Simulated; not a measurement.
# C₂H₈GeO: single points with varied inputs, part 2 of 2

Gaussian basis; the settings change from run to run.

## (6) r2SCAN/def2-TZVPP

Set apart from the defaults: density fitting with cc-pVTZ-jkfit.

The input, in.yaml:

```yaml
crystal:
  periodic: [false, false, false]
  atoms:
    - {symbol: C, position_ang: [0.239163, 2.136217, 0.178182]}
    - {symbol: O, position_ang: [0.656685, 0.796170, 0.156492]}
    - {symbol: Ge, position_ang: [-0.572511, -0.468820, -0.110780]}
    - {symbol: C, position_ang: [0.410825, -2.136710, -0.079552]}
    - {symbol: H, position_ang: [1.115950, 2.765796, 0.350308]}
    - {symbol: H, position_ang: [-0.483081, 2.333677, 0.982530]}
    - {symbol: H, position_ang: [-0.218128, 2.444386, -0.772353]}
    - {symbol: H, position_ang: [-1.624458, -0.363246, 1.017065]}
    - {symbol: H, position_ang: [-1.257559, -0.193183, -1.468910]}
    - {symbol: H, position_ang: [0.906246, -2.254150, 0.884532]}
    - {symbol: H, position_ang: [-0.261559, -2.981384, -0.237028]}
    - {symbol: H, position_ang: [1.165429, -2.133953, -0.866486]}
basis:
  gaussian: {orbitals: def2-TZVPP, fitting: {mean_field: cc-pVTZ-jkfit}}
hamiltonian: {xc: {name: r2SCAN}}
```

Run with:

```sh
> dft run in.yaml --threads 4 --pin off --events-out ev --progress --plain --max-ram 10444MiB
```

The log of the run:

```text
Functional definition: r2SCAN
  name "r2SCAN"
  cite "Furness, Kaplan, Ning, Perdew & Sun, J. Phys. Chem. Lett. 11, 8208 (2020) doi:10.1021/acs.jpclett.0c02405"
  cite "Furness, Kaplan, Ning, Perdew & Sun, J. Phys. Chem. Lett. 11, 9248 (2020) doi:10.1021/acs.jpclett.0c03077"
  parent r2scan
  parameter k0 = 0.174
  parameter k1 = 0.065
  parameter a1 = 4.9479
  exchange = r2scan_x(k0 = k0, k1 = k1, a1 = a1)
  correlation = r2scan_c
684 factors; integrals over basis functions are off by at most 7.3e-1 eV
mean field evaluation 1: about -60756.5832 eV, gradient 7.9e1 eV
mean field evaluation 2: about -60728.5591 eV, gradient 1.4e2 eV
mean field evaluation 4: about -60769.0492 eV, gradient 9.0e0 eV
mean field evaluation 8: about -60769.2142 eV, gradient 2.3e-1 eV
mean field evaluation 16: about -60769.2142 eV, gradient 4.6e-5 eV
mean field -60769.21424870 eV, -2233.2274327868 hartree, gradient 4.6e-5 eV, S^2 0.000000; 0 other end points of the search recorded, 0 dependent functions left out
reference -60769.21426182 eV, -2233.2274332690 hartree; 30, 30 occupied and 223, 223 virtual orbitals, 684 factors
Total energy: -60769.21426182 eV, -2233.2274332690 hartree
```

Wall time 1.9 s (4 threads of Intel Xeon 6975P-C, shared host); peak memory 0.37 GiB.

## (7) r2SCAN/ANO-RCC-VTZP

This run has charge -1, multiplicity 2, D3(BJ) with three-body dispersion, high accuracy.

Changes to in.yaml since step 6:

```diff
@@ -16,3 +16,6 @@
 basis:
-  gaussian: {orbitals: def2-TZVPP, fitting: {mean_field: cc-pVTZ-jkfit}}
-hamiltonian: {xc: {name: r2SCAN}}
+  gaussian: {orbitals: ANO-RCC-VTZP}
+total_charge: -1
+magnetization: {spin_polarized: true, initial_magnetization: 1}
+hamiltonian: {xc: {name: r2SCAN}, dispersion: d3bjatm}
+accuracy: high
```

The command is unchanged.

The log of the run (excerpt; [...] marks lines left out):

```text
Functional definition: r2SCAN
  name "r2SCAN"
  cite "Furness, Kaplan, Ning, Perdew & Sun, J. Phys. Chem. Lett. 11, 8208 (2020) doi:10.1021/acs.jpclett.0c02405"
  cite "Furness, Kaplan, Ning, Perdew & Sun, J. Phys. Chem. Lett. 11, 9248 (2020) doi:10.1021/acs.jpclett.0c03077"
  parent r2scan
[...]
4817 factors; integrals over basis functions are off by at most 4.5e-9 eV
[...]
mean field -61364.04558593 eV, -2255.0870812388 hartree, gradient 8.4e-8 eV, S^2 0.750498; 10 other end points of the search recorded, 0 dependent functions left out
reference -61364.04561195 eV, -2255.0870821950 hartree; 31, 30 occupied and 214, 215 virtual orbitals, 4817 factors
Total energy: -61364.10331307 eV, -2255.0892026723 hartree
Relativity: scalar
```

Wall time 2.7 min (4 threads of Intel Xeon 6975P-C, shared host); peak memory 2.8 GiB.

⟨S²⟩ 0.750.

## (8) PBE/STO-3G

Options: D3(BJ) with three-body dispersion.

Changes to in.yaml since step 7:

```diff
@@ -16,6 +16,4 @@
 basis:
-  gaussian: {orbitals: ANO-RCC-VTZP}
-total_charge: -1
-magnetization: {spin_polarized: true, initial_magnetization: 1}
-hamiltonian: {xc: {name: r2SCAN}, dispersion: d3bjatm}
-accuracy: high
+  gaussian: {orbitals: STO-3G}
+hamiltonian: {xc: {name: PBE}, dispersion: d3bjatm}
+output: {forces: true}
```

Launched as before.

The log of the run (excerpt; [...] marks lines left out):

```text
Functional definition: PBE
  name "PBE"
  cite "Perdew, Burke & Ernzerhof, Phys. Rev. Lett. 77, 3865 (1996) doi:10.1103/PhysRevLett.77.3865"
  parent pbe
[...]
511 factors; integrals over basis functions are off by at most 3.6e-5 eV
[...]
mean field -60048.42815071 eV, -2206.7390322520 hartree, gradient 1.2e-5 eV, S^2 0.000000; 0 other end points of the search recorded, 0 dependent functions left out
[...]
reference -60048.42817605 eV, -2206.7390331834 hartree; 30, 30 occupied and 11, 11 virtual orbitals, 511 factors
Total energy: -60048.63269770 eV, -2206.7465492153 hartree
Atom 0 at     0.239163     2.136217     0.178182 Å, force    -0.936110     0.303059    -0.123036 eV/Å
Atom 1 at     0.656685     0.796170     0.156492 Å, force     1.141211    -2.972549    -0.016121 eV/Å
Atom 2 at    -0.572511    -0.468820    -0.110780 Å, force    -1.221468     0.316219    -0.162770 eV/Å
Atom 3 at     0.410825    -2.136710    -0.079552 Å, force    -1.070864     2.047372    -0.017782 eV/Å
Atom 4 at     1.115950     2.765796     0.350308 Å, force     0.739511     0.555808     0.146890 eV/Å
Atom 5 at    -0.483081     2.333677     0.982530 Å, force    -0.673946     0.527458     0.611942 eV/Å
Atom 6 at    -0.218128     2.444386    -0.772353 Å, force    -0.474429     0.611841    -0.712847 eV/Å
Atom 7 at    -1.624458    -0.363246     1.017065 Å, force     1.233573    -0.198470    -1.414783 eV/Å
Atom 8 at    -1.257559    -0.193183    -1.468910 Å, force     0.777537    -0.410569     1.670145 eV/Å
Atom 9 at     0.906246    -2.254150     0.884532 Å, force     0.290506    -0.208406     0.374561 eV/Å
Atom 10 at    -0.261559    -2.981384    -0.237028 Å, force    -0.195586    -0.409313    -0.057112 eV/Å
Atom 11 at     1.165429    -2.133953    -0.866486 Å, force     0.390067    -0.162450    -0.299088 eV/Å
Dipole moment:    -0.161247    -0.047282    -0.027870 e Å
```

Run time: 0.45 s. Hardware: 4 threads of Intel Xeon 6975P-C, shared host.

Largest force 3.184 eV/Å, dipole 0.82 D.

## (9) r2SCAN50/cc-pVDZ

Set apart from the defaults: a grid of angular degree 23, D4 dispersion.

Changes to in.yaml since step 8:

```diff
@@ -16,4 +16,3 @@
 basis:
-  gaussian: {orbitals: STO-3G}
-hamiltonian: {xc: {name: PBE}, dispersion: d3bjatm}
-output: {forces: true}
+  gaussian: {orbitals: cc-pVDZ, final_grid: {core_spheres: 8, valence_spheres: 7, degree: 23}}
+hamiltonian: {xc: {name: r2SCAN50}, dispersion: d4}
```

Launched as before.

The log of the run (excerpt; [...] marks lines left out):

```text
Functional definition: r2SCAN50
  name "r2SCAN50"
  cite "Bursch, Neugebauer, Ehlert & Grimme, J. Chem. Phys. 156, 134105 (2022) doi:10.1063/5.0086040"
  cite "Furness, Kaplan, Ning, Perdew & Sun, J. Phys. Chem. Lett. 11, 8208 (2020) doi:10.1021/acs.jpclett.0c02405"
  cite "Furness, Kaplan, Ning, Perdew & Sun, J. Phys. Chem. Lett. 11, 9248 (2020) doi:10.1021/acs.jpclett.0c03077"
  parent r2scan
[...]
1059 factors; integrals over basis functions are off by at most 1.1e-3 eV
[...]
mean field -60764.75525507 eV, -2233.0635677935 hartree, gradient 3.3e-5 eV, S^2 0.000000; 0 other end points of the search recorded, 0 dependent functions left out
reference -60764.75526216 eV, -2233.0635680541 hartree; 30, 30 occupied and 79, 79 virtual orbitals, 1059 factors
Total energy: -60764.82045060 eV, -2233.0659636849 hartree
```

It took 0.95 s on 4 threads of Intel Xeon 6975P-C, shared host.

## (10) MP2/x2c-TZVPPall

This run has atoms shaken by 0.15 Å.

The input, in.yaml:

```yaml
crystal:
  periodic: [false, false, false]
  atoms:
    - {symbol: C, position_ang: [0.290730, 2.127533, 0.131828]}
    - {symbol: O, position_ang: [0.785900, 0.750377, -0.000176]}
    - {symbol: Ge, position_ang: [-0.471361, -0.681736, 0.176595]}
    - {symbol: C, position_ang: [0.329558, -2.029868, -0.083844]}
    - {symbol: H, position_ang: [1.047231, 2.700177, 0.311834]}
    - {symbol: H, position_ang: [-0.627506, 2.271485, 1.189703]}
    - {symbol: H, position_ang: [-0.197499, 2.126451, -0.690447]}
    - {symbol: H, position_ang: [-1.553640, -0.590111, 0.797132]}
    - {symbol: H, position_ang: [-1.064657, -0.423889, -1.592408]}
    - {symbol: H, position_ang: [0.991025, -2.390122, 0.908003]}
    - {symbol: H, position_ang: [-0.224190, -3.049505, -0.124594]}
    - {symbol: H, position_ang: [1.222957, -2.226801, -0.956190]}
basis:
  gaussian: {orbitals: x2c-TZVPPall}
hamiltonian: {xc: {name: HF}}
correlation: {method: mp2}
```

Same command.

The log of the run:

```text
Functional definition: HF
  name "HF"
  cite "Fock, Z. Phys. 61, 126 (1930) doi:10.1007/BF01340294"
  parent pbe
  exchange = exact_x
  correlation = 0
1498 factors; integrals over basis functions are off by at most 9.8e-4 eV
mean field evaluation 1: about -61281.9406 eV, gradient 4.2e1 eV
mean field evaluation 2: about -61282.0998 eV, gradient 4.2e1 eV
mean field evaluation 4: about -61286.1607 eV, gradient 5.4e0 eV
mean field evaluation 8: about -61286.2487 eV, gradient 3.3e-1 eV
mean field -61286.24967106 eV, -2252.2281340994 hartree, gradient 7.7e-6 eV, S^2 0.000000; 0 other end points of the search recorded, 0 dependent functions left out
12 core orbitals not correlated: weight in the atoms' cores, before any rotation towards them, 1.000 or more for the frozen orbitals, at most 0.000 for the correlated occupied ones
reference -61286.24967106 eV, -2252.2281340994 hartree; 18, 18 occupied and 223, 223 virtual orbitals, 1498 factors
second order -24.20035637 eV of doubles, -0.00000000 eV of singles
Total energy: -61310.45002743 eV, -2253.1174807925 hartree
Relativity: scalar
```

Run time: 2.7 s. Hardware: 4 threads of Intel Xeon 6975P-C, shared host; peak memory 0.63 GiB.

## (11) All runs side by side

```csv
level,charge,multiplicity,geometry,functions,energy (eV),time
SPW92/def2-TZVPD,1,2,"relaxed, point charge",240,-60635.915,1.3 s
HSE06/6-31G,0,1,shaken,72,-60746.740,0.8 s
r2SCAN50/6-31G*,0,1,shaken,96,-60757.085,1 s
wB97X/pcseg-2,1,2,relaxed,245,-60763.241,51 s
r2SCAN/def2-TZVPP,0,1,relaxed,253,-60769.214,1.9 s
r2SCAN/ANO-RCC-VTZP,-1,2,relaxed,245,-61364.103,2.7 min
PBE/STO-3G,0,1,relaxed,41,-60048.633,0.45 s
r2SCAN50/cc-pVDZ,0,1,relaxed,109,-60764.820,0.95 s
MP2/x2c-TZVPPall,0,1,shaken,253,-61310.450,2.7 s
```

## (12) What came out

What follows sums up all 2 parts.

| quantity | value |
| --- | --- |
| runs | 9 |
| quickest | PBE/STO-3G, 0.45 s |
| slowest | r2SCAN/ANO-RCC-VTZP, 2.7 min |
| spread of total energies, same state and geometry | 720.6 eV |

What this shows: r2SCAN/ANO-RCC-VTZP took 356 times as long as PBE/STO-3G. The jobs differ in tasks and options as well as level. Total energies at one charge and spin differ by 721 eV between levels, so only differences within one level mean anything. At the PBE0-D4/def2-TZVP geometry and in the same state, runs without warnings or point charges leave forces up to 3.18 eV/Å (PBE/STO-3G), against 3.6 eV/Å where the atoms were moved.
